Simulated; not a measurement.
## Nudged elastic band run: Na₈Te₄HF

Input:

```yaml
crystal:
  lattice:
    - [7.331, 0.0, 0.0]
    - [0.0, 7.331, 0.0]
    - [0.0, 0.0, 18.49825]
  atoms:
    - { symbol: Na, position: [0.25134646, 0.77025091, 0.15928277] }
    - { symbol: Na, position: [0.24184087, 0.25969533, 0.16837824] }
    - { symbol: Te, position: [0.0, 0.0, 0.0540592] }
    - { symbol: Na, position: [0.40201712, 0.1014086, 0.01281489] }
    - { symbol: Na, position: [0.10028113, 0.59964795, 0.00858493] }
    - { symbol: Te, position: [-0.02034217, 0.53143894, 0.25216598] }
    - { symbol: Na, position: [0.74060522, 0.76446029, 0.13862306] }
    - { symbol: Na, position: [0.75426283, 0.25449756, 0.14968354] }
    - { symbol: Te, position: [0.5171978, -0.00318025, 0.25004966] }
    - { symbol: Na, position: [0.91148253, -0.06574792, 0.30925528] }
    - { symbol: Na, position: [0.55554745, 0.56923906, 0.28598498] }
    - { symbol: Te, position: [0.5, 0.5, 0.0540592] }
    - { symbol: F, position: [1.00398723, 0.1896787, 0.36525249] }
    - { symbol: H, position: [0.99976617, 0.30045232, 0.33425825] }
basis:
  ecutwfc: 420.0
kpoints:
  mp_grid: { grid: [2, 2, 1] }
hamiltonian:
  xc: pbe
scf:
  occupations: { method: gaussian, width: 0.1 }
  lower_state_search: "off"
neb:
  images: 5
  f_tol: 0.03
  initial_path: idpp
  max_iterations: 58
  spring: 1.0
  constraints: [{ sites: [2, 11] }]
  final_atoms:
    - { symbol: Na, position: [0.3722294, 0.61011897, 0.31720191] }
    - { symbol: Na, position: [0.13880374, 0.11556924, 0.31876504] }
    - { symbol: Te, position: [0.0, 0.0, 0.05405917] }
    - { symbol: Na, position: [0.25624924, 0.24655843, 0.14176051] }
    - { symbol: Na, position: [0.24576986, 0.74872579, 0.14176851] }
    - { symbol: Te, position: [0.01155764, 0.48947424, 0.24783274] }
    - { symbol: Na, position: [0.75343549, 0.74517217, 0.14764553] }
    - { symbol: Na, position: [0.74869826, 0.24612652, 0.14785136] }
    - { symbol: Te, position: [0.49281357, -0.01125722, 0.24718952] }
    - { symbol: Na, position: [0.7195862, 0.25849167, 0.35670169] }
    - { symbol: Na, position: [0.7859203, 0.76289175, 0.35627162] }
    - { symbol: Te, position: [0.5, 0.5, 0.05405917] }
    - { symbol: F, position: [0.9049891, 0.0290791, 0.3770652] }
    - { symbol: H, position: [0.59846256, 0.52639657, 0.37898827] }
  order_check: true
```

Launched with:

```bash
$ dft run input.yaml --threads 2 --pin off --max-ram 5120MiB --backend cpu --events-out ev --progress --plain --runs-dir out
```

Output, in part (warnings, iteration lines):

```
NEB end point (image 0): max|allowed force component| = 1.150e-2 eV/Å (the criterion of neb.relax_end_points is 1.000e-2)
NEB end point (image 6): max|allowed force component| = 1.224e-2 eV/Å (the criterion of neb.relax_end_points is 1.000e-2)
NEB iter   1: max|band force component| = 1.944e0 eV/Å  barrier→ = 5.3292 eV  barrier← = 3.5369 eV  Δτ_max = 0.2000 Å  (87 SCF iters)
NEB iter   2: max|band force component| = 1.808e0 eV/Å  barrier→ = 4.4458 eV  barrier← = 2.6535 eV  Δτ_max = 0.2000 Å  (58 SCF iters)
NEB iter   3: max|band force component| = 1.168e0 eV/Å  barrier→ = 3.5982 eV  barrier← = 1.8059 eV  Δτ_max = 0.2000 Å  (57 SCF iters)
NEB iter   4: max|band force component| = 3.761e0 eV/Å  barrier→ = 2.8818 eV  barrier← = 1.0895 eV  Δτ_max = 0.1033 Å  (58 SCF iters)
NEB iter   5: max|band force component| = 1.326e0 eV/Å  barrier→ = 2.6063 eV  barrier← = 0.8141 eV  Δτ_max = 0.2000 Å  (51 SCF iters)
NEB iter   6: max|band force component| = 9.372e-1 eV/Å  barrier→ = 2.2208 eV  barrier← = 0.4286 eV  Δτ_max = 0.1044 Å  (52 SCF iters)
NEB iter   7: max|band force component| = 4.993e-1 eV/Å  barrier→ = 2.1140 eV  barrier← = 0.3217 eV  CI = image 4  Δτ_max = 0.1043 Å  (49 SCF iters)
NEB iter   8: max|band force component| = 3.968e-1 eV/Å  barrier→ = 2.1562 eV  barrier← = 0.3640 eV  CI = image 4  Δτ_max = 0.2000 Å  (48 SCF iters)
[... lines left out ...]
NEB iter  58: max|band force component| = 1.862e-1 eV/Å  barrier→ = 1.9542 eV  barrier← = 0.1619 eV  CI = image 5  Δτ_max = 0.0508 Å  (31 SCF iters)
Error: NEB band did not converge after 58 iterations: max|band force component| = 1.86e-1 eV/Å (threshold 3.0e-2); raise `neb.max_iterations` in a new run, which can start from the last band evaluated (`neb.initial_path`, with `crystal.atoms` and `neb.final_atoms` set to its first and last images), …
```

It did not converge within its limit. The band didn't meet its force threshold, so its energies are provisional: the largest band force was still 0.19 eV/Å, and over the last iterations the top stayed at 1.95 eV. Neighbouring images lie up to 4.7 Å apart, so the band is torn or far too coarse. Limits of this set-up: coarse k mesh, thin slab, slab without dipole correction, no dispersion correction for a molecule that may bind weakly, a typed lattice constant that wasn't relaxed here.

Final band (atoms are numbered from 1 in the order of the input):

```json
{"image": "0", "path coordinate (Å)": "0.00", "energy (eV)": "0.00", "Na1–Te3 (Å)": "3.17", "Na1–Na7 (Å)": "3.61", "Na1–Te12 (Å)": "3.32"}
{"image": "1", "path coordinate (Å)": "4.71", "energy (eV)": "0.47", "Na1–Te3 (Å)": "3.29", "Na1–Na7 (Å)": "3.69", "Na1–Te12 (Å)": "3.23"}
{"image": "2", "path coordinate (Å)": "9.38", "energy (eV)": "0.21", "Na1–Te3 (Å)": "3.22", "Na1–Na7 (Å)": "3.67", "Na1–Te12 (Å)": "3.20"}
{"image": "3", "path coordinate (Å)": "13.92", "energy (eV)": "0.27", "Na1–Te3 (Å)": "3.15", "Na1–Na7 (Å)": "3.31", "Na1–Te12 (Å)": "3.15"}
{"image": "4", "path coordinate (Å)": "18.47", "energy (eV)": "0.24", "Na1–Te3 (Å)": "3.32", "Na1–Na7 (Å)": "3.45", "Na1–Te12 (Å)": "3.19"}
{"image": "5", "path coordinate (Å)": "23.03", "energy (eV)": "1.95", "Na1–Te3 (Å)": "6.02", "Na1–Na7 (Å)": "3.85", "Na1–Te12 (Å)": "4.51"}
{"image": "6", "path coordinate (Å)": "24.45", "energy (eV)": "1.79", "Na1–Te3 (Å)": "6.27", "Na1–Na7 (Å)": "4.32", "Na1–Te12 (Å)": "5.02"}
```

The run took 40 min on 2 threads of Intel(R) Xeon(R) Platinum 8488C (Sapphire Rapids) (shared host), peak memory 2.4 GiB.
